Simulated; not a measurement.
# SnSe2: sliding across a plane, part 2 of 3

This session takes SnSe2 and sets out to slide the crystal rigidly across a (1 0 0) plane.

DFT PBE+D3(BJ), scalar-relativistic, plane waves, PAW. The steps go on from the part before.

## 4. f = 0.200

The COD entry's cell or inner coordinates are ideal or old and differ from later refinements, so a difference from it is no clean test against experiment.

input.yaml

```yaml
crystal:
  lattice:
    - [1.9054993908, -3.3004217586, 0.0]
    - [0.0, 0.0, -6.137]
    - [11.8140962228, 5.9407591656, 0.0]
  atoms:
    - { symbol: Sn, position: [-0.175, 0.0, 0.875] }
    - { symbol: Sn, position: [0.475, 0.0, 0.125] }
    - { symbol: Sn, position: [-0.075, 0.0, 0.375] }
    - { symbol: Sn, position: [0.375, 0.0, 0.625] }
    - { symbol: Se, position: [0.3083333333, 0.75, 0.9583333333] }
    - { symbol: Se, position: [-0.0416666667, 0.75, 0.2083333333] }
    - { symbol: Se, position: [0.4083333333, 0.75, 0.4583333333] }
    - { symbol: Se, position: [-0.1416666667, 0.75, 0.7083333333] }
    - { symbol: Se, position: [-0.0083333333, 0.25, 0.0416666667] }
    - { symbol: Se, position: [0.4416666667, 0.25, 0.2916666667] }
    - { symbol: Se, position: [-0.1083333333, 0.25, 0.5416666667] }
    - { symbol: Se, position: [0.3416666667, 0.25, 0.7916666667] }
basis:
  ecutwfc: 420
kpoints:
  mp_grid: { grid: [7, 5, 2] }
hamiltonian:
  xc: pbe
  dispersion: d3bj
scf:
  occupations: { method: gaussian, width: 0.05 }
output:
  forces: true
  stress: true
  eigenvalues: true
```

The run is started by

```
> dft run input.yaml --threads 2 --pin off --max-ram 5120MiB --backend cpu --events-out ev --progress --plain --runs-dir out
```

The log of the run (excerpt; [...] marks lines left out):

```text
Warning: RAYON_NUM_THREADS=2 ignored (pool sized by the plan → 2); use --threads N
[...]
Pseudopotentials: kind: paw
Pseudopotential: Sn, paw, valence charge 14, recommended cutoff 420 eV (normal), Sn.paw
Pseudopotential: Se, paw, valence charge 16, recommended cutoff 420 eV (normal), Se.paw
Functional definition: PBE
[...]
Crystal: 12 atoms, lattice volume = 308.762 Å³
[...]
  atom   5  Se     0.47288456    -0.73354870     0.76181485
  atom   6  Se    -0.01102252     0.09560987     0.76401192
  atom   7  Se     0.00262837     0.00069978     0.73527171
  atom   8  Se     0.05276445    -0.05542371     0.71511882
[...]
--- Stress (GPa, compression-positive) ---
        1.079000       1.308683       0.651142
        1.308683       3.489289      -0.889037
        0.651142      -0.889037       4.034921
  P = ⅓ Tr σ = 2.8677 GPa (28.677 kbar)
--- Band table (eV; the first three rows and the last of 36) ---
[...]
```

It took 40 s on 2 threads of Arm Neoverse V1, shared host; peak memory 1.2 GiB.

## 5. Changed: n_extra_bands 4

input.yaml: that of step 4 with these lines changed.

```diff
@@ -27,5 +27,6 @@
   occupations: { method: gaussian, width: 0.05 }
+  n_extra_bands: 4
 output:
   forces: true
+  eigenvalues: true
   stress: true
-  eigenvalues: true
```

The run is started by

```
> dft run input.yaml --threads 2 --pin off --max-ram 5120MiB --backend cpu --events-out ev --progress --plain --runs-dir out
```

The log of the run:

```text
Warning: RAYON_NUM_THREADS=2 ignored (pool sized by the plan → 2); use --threads N
scf.n_extra_bands = 4 over 92 filled bands (N_el = 184.0): the run solves 96 bands
Engine: dft, aarch64-unknown-linux-gnu
Pseudopotentials: kind: paw
Pseudopotential: Sn, paw, valence charge 14, recommended cutoff 420 eV (normal), Sn.paw
Pseudopotential: Se, paw, valence charge 16, recommended cutoff 420 eV (normal), Se.paw
Functional definition: PBE
  parameter kappa = 0.804
  parameter beta = 0.06672455060314922
  exchange = pbe_x(kappa = kappa, mu = beta*pi^2/3)
  correlation = pbe_c(beta = beta)
Crystal: 12 atoms, lattice volume = 308.762 Å³
Basis set: ecut = 420 eV, 6041 PW (Γ), exchange–correlation on 54×90×180 points (8 copies of the dense FFT grid, shifted against one another)
Bands: 96, of which v1, the nominal top of the filled ones, is band 92 counted from 1 (91 counted from 0)
Symmetry: 2 space group operations
Space group: P-1 (ITA 2), of the structure as read, at distance tolerance 6.8e-5 Å
k-points: 36 of 70
Non-local potential: Sn, projectors of the file, l = 0: 2, l = 1: 2, l = 2: 2, l = 3: 2
Non-local potential: Se, projectors of the file, l = 0: 2, l = 1: 2, l = 2: 3, l = 3: 1
PAW form: soft (Blöchl's): semilocal exchange-correlation on the pseudo side does not see the compensation charge
PAW one-centre angular grid: Sn, 590 points (default); XC on 64 Gauss nodes
PAW one-centre angular grid: Se, 590 points (default); XC on 64 Gauss nodes
Initial density: superposition of atomic densities (neutral atoms: chi_scale 0, normalization atom), corrected by the library's trained network
Initial wavefunctions: pseudopotential atomic-orbital guess
Functional: x = pbe(κ = 0.804, μ = 0.2195149727645171), c = pbe(β = 0.06672455060314922)
SCF iter   1: F=—  HF=-67856.967562 eV  |F-HF|=—  |Δ(HF+E_count)|=         —  Δρ=1.76e-3  dr2=1.42e-2  ethr=1.77e-3  ⟨swp⟩=6.0  Hψ=13870  notcnv=0
preconditioner: auto → Resta (q_TF=auto, 2.503 Å⁻¹)  ε∞=3.7  [insulator: Δε(μ)=0.244 eV  Ē_g=13.068 eV  σ=0.050 eV  W_gap=1.00  n_scr=86 (ndim 8)  ℏωp=21.6 eV  f_vac=0.080  D(μ)=0.00/eV (n_scr^D=0)  ε∞_Penn≈3.7]
SCF iter   2: F=—  HF=-67856.961619 eV  |F-HF|=—  |Δ(HF+E_count)|=   5.94e-3  Δρ=8.72e-4  dr2=2.07e-3  ethr=7.72e-6  ⟨swp⟩=3.0  Hψ=7753  notcnv=0
SCF iter   3: F=—  HF=-67856.961971 eV  |F-HF|=—  |Δ(HF+E_count)|=   3.53e-4  Δρ=3.40e-4  dr2=3.99e-4  ethr=1.12e-6  ⟨swp⟩=2.0  Hψ=6632  notcnv=0
SCF iter   4: F=—  HF=-67856.962024 eV  |F-HF|=—  |Δ(HF+E_count)|=   5.28e-5  Δρ=1.29e-4  dr2=5.00e-5  ethr=2.17e-7  ⟨swp⟩=2.0  Hψ=6552  notcnv=0
SCF iter   5: F=—  HF=-67856.961896 eV  |F-HF|=—  |Δ(HF+E_count)|=   1.28e-4  Δρ=4.12e-5  dr2=1.69e-5  ethr=2.72e-8  ⟨swp⟩=2.0  Hψ=6192  notcnv=0
SCF iter   6: F=—  HF=-67856.961895 eV  |F-HF|=—  |Δ(HF+E_count)|=   1.18e-6  Δρ=1.94e-5  dr2=1.16e-6  ethr=9.18e-9  ⟨swp⟩=2.0  Hψ=6192  notcnv=0
SCF iter   7: F=—  HF=-67856.961896 eV  |F-HF|=—  |Δ(HF+E_count)|=   1.20e-6  Δρ=5.62e-6  dr2=1.28e-7  ethr=6.32e-10  ⟨swp⟩=2.0  Hψ=5329  notcnv=0
SCF iter   8: F=-67856.961896 eV  HF=-67856.961896 eV  |F-HF|=1.51e-8  |Δ(HF+E_count)|=   4.95e-8  Δρ=1.88e-6  dr2=1.26e-8  ethr=5.43e-11  ⟨swp⟩=4.1  Hψ=13135  notcnv=0
SCF 1 converged in 8 iterations: F = -67856.961896 eV  dr2 = 1.26e-8
SCF converged after 8 iterations
Free energy (F): -67856.961896 eV
Harris-Foulkes:  -67856.961896 eV  (|F-HF|=1.51e-8)
Internal energy: -67856.961882 eV  (E = F + TS)
E sigma→0 (E₀):  -67856.961889 eV
Entropy (-TS):   -0.000014 eV (-0.001 meV/atom)
Fermi energy:    8.462449 eV
--- Per-component energies (eV) ---
  E_band       = -3430.481244
  E_kinetic    = 1705.471910
  E_local      = -24336.778650  (includes V_loc(G=0)·N_el)
  E_nonlocal   = -4889.844982
  E_hartree    = 12478.978949
  E_xc         = -2361.745685
  E_vxc        = -1168.557832  (∫ρ·V_xc dr)
  E_paw        = -31854.674719  (= ΣΔE_a)
  E_vpaw       = 301.281133  (= ΣTr[D̂ρ^β])
  E_aug_tail   = -0.004859  (compensation charges beyond the density's cutoff)
  E_ewald      = -18594.036649
  E_disp       = -4.327198  (pairwise vdW)
  E_smearing   = -0.000014  (= −TS)
  E_closure    = 0.000000  (closes the sum)
  Σ components = -67856.961896   (vs F -67856.961896, Δ=0.00e0)
--- Forces (eV/Å), atoms counted from 1 ---
  atom   1  Sn     0.01313520    -0.18074109    -0.02162235
  atom   2  Sn    -0.01313520     0.18074109     0.02162235
  atom   3  Sn     0.01061749     0.02938740    -0.02107494
  atom   4  Sn    -0.01061749    -0.02938740     0.02107494
  atom   5  Se     0.47287903    -0.73354986     0.76181237
  atom   6  Se    -0.01101855     0.09561187     0.76399869
  atom   7  Se     0.00262512     0.00069847     0.73526577
  atom   8  Se     0.05276909    -0.05542082     0.71512027
  atom   9  Se    -0.47287903     0.73354986    -0.76181237
  atom  10  Se    -0.05276909     0.05542082    -0.71512027
  atom  11  Se    -0.00262512    -0.00069847    -0.73526577
  atom  12  Se     0.01101855    -0.09561187    -0.76399869
  max |Σ_I F_I| component: 2.78e-17 eV/Å
--- Stress (GPa, compression-positive) ---
        1.078995       1.308678       0.651147
        1.308678       3.489280      -0.889038
        0.651147      -0.889038       4.034886
  P = ⅓ Tr σ = 2.8677 GPa (28.677 kbar)
--- Band table (eV; the first three rows and the last of 36) ---
  k-point 0: bands = ["-38.7538", "-38.7538", "-38.7517", "-38.7517", "-38.7192", "-38.7192", "-38.7153", "-38.7153", "-38.7114", "-38.7109", "-38.7007", "-38.7007", "-38.6919", "-38.6919", "-38.6661", "-38.6660", "-38.6612", "-38.6611", "-38.6609", "-38.6609", "-38.6578", "-38.6578", "-38.6575", "-38.6575", "-38.6283", "-38.6280", "-38.6259", "-38.6259", "-38.6255", "-38.6254", "-38.6252", "-38.6248", "-38.6229", "-38.6228", "-38.6183", "-38.6175", "-38.6131", "-38.6130", "-38.6112", "-38.6112", "-13.2291", "-13.2186", "-13.1753", "-13.1689", "-13.1630", "-13.1575", "-13.1483", "-13.1446", "-13.1344", "-13.1313", "-13.1262", "-13.1179", "-13.1056", "-13.0964", "-13.0827", "-13.0730", "-13.0674", "-13.0611", "-13.0501", "-13.0490", "-5.8595", "-5.2762", "-5.2395", "-4.2024", "-4.0922", "-3.7781", "-3.7385", "-3.6572", "0.9730", "1.8251", "1.9740", "2.0148", "3.6723", "4.5423", "4.5701", "5.1599", "5.5516", "5.7313", "5.7948", "6.0708", "6.3132", "6.8925", "7.0642", "7.6071", "7.6576", "7.7678", "7.8509", "7.8883", "7.9266", "7.9896", "8.0084", "8.2372", "9.0353", "9.4198", "10.0634", "10.1746"]
  k-point 1: bands = ["-38.7538", "-38.7538", "-38.7517", "-38.7517", "-38.7192", "-38.7192", "-38.7153", "-38.7153", "-38.7114", "-38.7109", "-38.7007", "-38.7007", "-38.6919", "-38.6919", "-38.6661", "-38.6660", "-38.6612", "-38.6611", "-38.6609", "-38.6609", "-38.6578", "-38.6578", "-38.6575", "-38.6575", "-38.6283", "-38.6280", "-38.6259", "-38.6259", "-38.6255", "-38.6254", "-38.6252", "-38.6248", "-38.6229", "-38.6228", "-38.6183", "-38.6175", "-38.6131", "-38.6130", "-38.6112", "-38.6112", "-13.2278", "-13.2196", "-13.1780", "-13.1691", "-13.1621", "-13.1567", "-13.1465", "-13.1434", "-13.1331", "-13.1322", "-13.1288", "-13.1191", "-13.1038", "-13.0970", "-13.0826", "-13.0729", "-13.0673", "-13.0609", "-13.0501", "-13.0494", "-5.7059", "-5.7004", "-4.6483", "-4.6121", "-3.9958", "-3.9890", "-3.6115", "-3.5816", "1.2912", "1.3827", "1.9569", "2.0808", "3.8880", "3.9332", "5.0852", "5.1626", "5.5933", "5.7937", "6.0383", "6.0489", "6.6135", "6.9116", "7.0893", "7.0979", "7.3324", "7.3767", "7.6858", "7.8520", "7.9402", "7.9506", "8.1258", "8.2820", "9.4733", "9.6613", "9.8753", "10.2373"]
  k-point 2: bands = ["-38.7538", "-38.7538", "-38.7517", "-38.7517", "-38.7192", "-38.7192", "-38.7154", "-38.7152", "-38.7114", "-38.7109", "-38.7007", "-38.7007", "-38.6919", "-38.6919", "-38.6662", "-38.6660", "-38.6612", "-38.6612", "-38.6609", "-38.6609", "-38.6578", "-38.6578", "-38.6575", "-38.6575", "-38.6283", "-38.6281", "-38.6259", "-38.6259", "-38.6255", "-38.6253", "-38.6252", "-38.6248", "-38.6229", "-38.6229", "-38.6183", "-38.6175", "-38.6131", "-38.6130", "-38.6112", "-38.6112", "-13.2292", "-13.2186", "-13.1753", "-13.1689", "-13.1630", "-13.1575", "-13.1484", "-13.1446", "-13.1344", "-13.1313", "-13.1262", "-13.1179", "-13.1056", "-13.0964", "-13.0828", "-13.0730", "-13.0674", "-13.0611", "-13.0501", "-13.0490", "-5.8046", "-5.2266", "-5.1866", "-4.2102", "-4.1702", "-3.8679", "-3.8336", "-3.6836", "0.9179", "1.8955", "2.1069", "2.2719", "3.4972", "4.4182", "4.9147", "5.4117", "5.6057", "5.7582", "5.7920", "6.1138", "6.3466", "7.0282", "7.1734", "7.2627", "7.4191", "7.6175", "7.6183", "7.6752", "7.7961", "7.9055", "7.9791", "8.1043", "9.1369", "9.6344", "9.8082", "10.2823"]
  k-point 35: bands = ["-38.7538", "-38.7538", "-38.7514", "-38.7514", "-38.7192", "-38.7192", "-38.7151", "-38.7149", "-38.7114", "-38.7109", "-38.7007", "-38.7007", "-38.6918", "-38.6918", "-38.6660", "-38.6657", "-38.6611", "-38.6610", "-38.6608", "-38.6607", "-38.6577", "-38.6577", "-38.6573", "-38.6573", "-38.6284", "-38.6280", "-38.6260", "-38.6260", "-38.6255", "-38.6254", "-38.6253", "-38.6249", "-38.6229", "-38.6229", "-38.6184", "-38.6175", "-38.6129", "-38.6129", "-38.6111", "-38.6111", "-13.2375", "-13.2274", "-13.1975", "-13.1868", "-13.1650", "-13.1551", "-13.1547", "-13.1509", "-13.1377", "-13.1202", "-13.1112", "-13.1082", "-13.1062", "-13.1050", "-13.0786", "-13.0739", "-13.0535", "-13.0508", "-13.0431", "-13.0428", "-4.5976", "-4.4657", "-4.1066", "-3.9676", "-3.6476", "-3.6288", "-3.6202", "-3.5207", "0.5237", "0.8679", "1.0765", "1.4256", "3.6162", "3.6879", "3.7385", "3.9777", "4.5199", "4.7681", "5.0130", "5.2194", "5.3616", "5.3915", "5.6680", "6.0943", "6.7476", "6.7881", "7.0655", "7.2196", "7.2637", "7.5454", "7.7772", "7.8927", "9.1535", "9.5466", "9.6306", "9.8467"]
```

Run time: 36 s. Hardware: 2 threads of Arm Neoverse V1, shared host; peak memory 1.1 GiB.

```
    run     ending  energy change  pressure (GPa)  gap (eV)  force (eV/Å)  cycles  time
 step 4  converged              0             2.9      0.22          1.16       8  40 s
variant  converged   0.0 meV/atom             2.9      0.22          1.16       8  36 s
```

Energy and cycle count are those of the reference, so the change (band count) left the result and the number of cycles as they were.

[end of part 2 of 3]
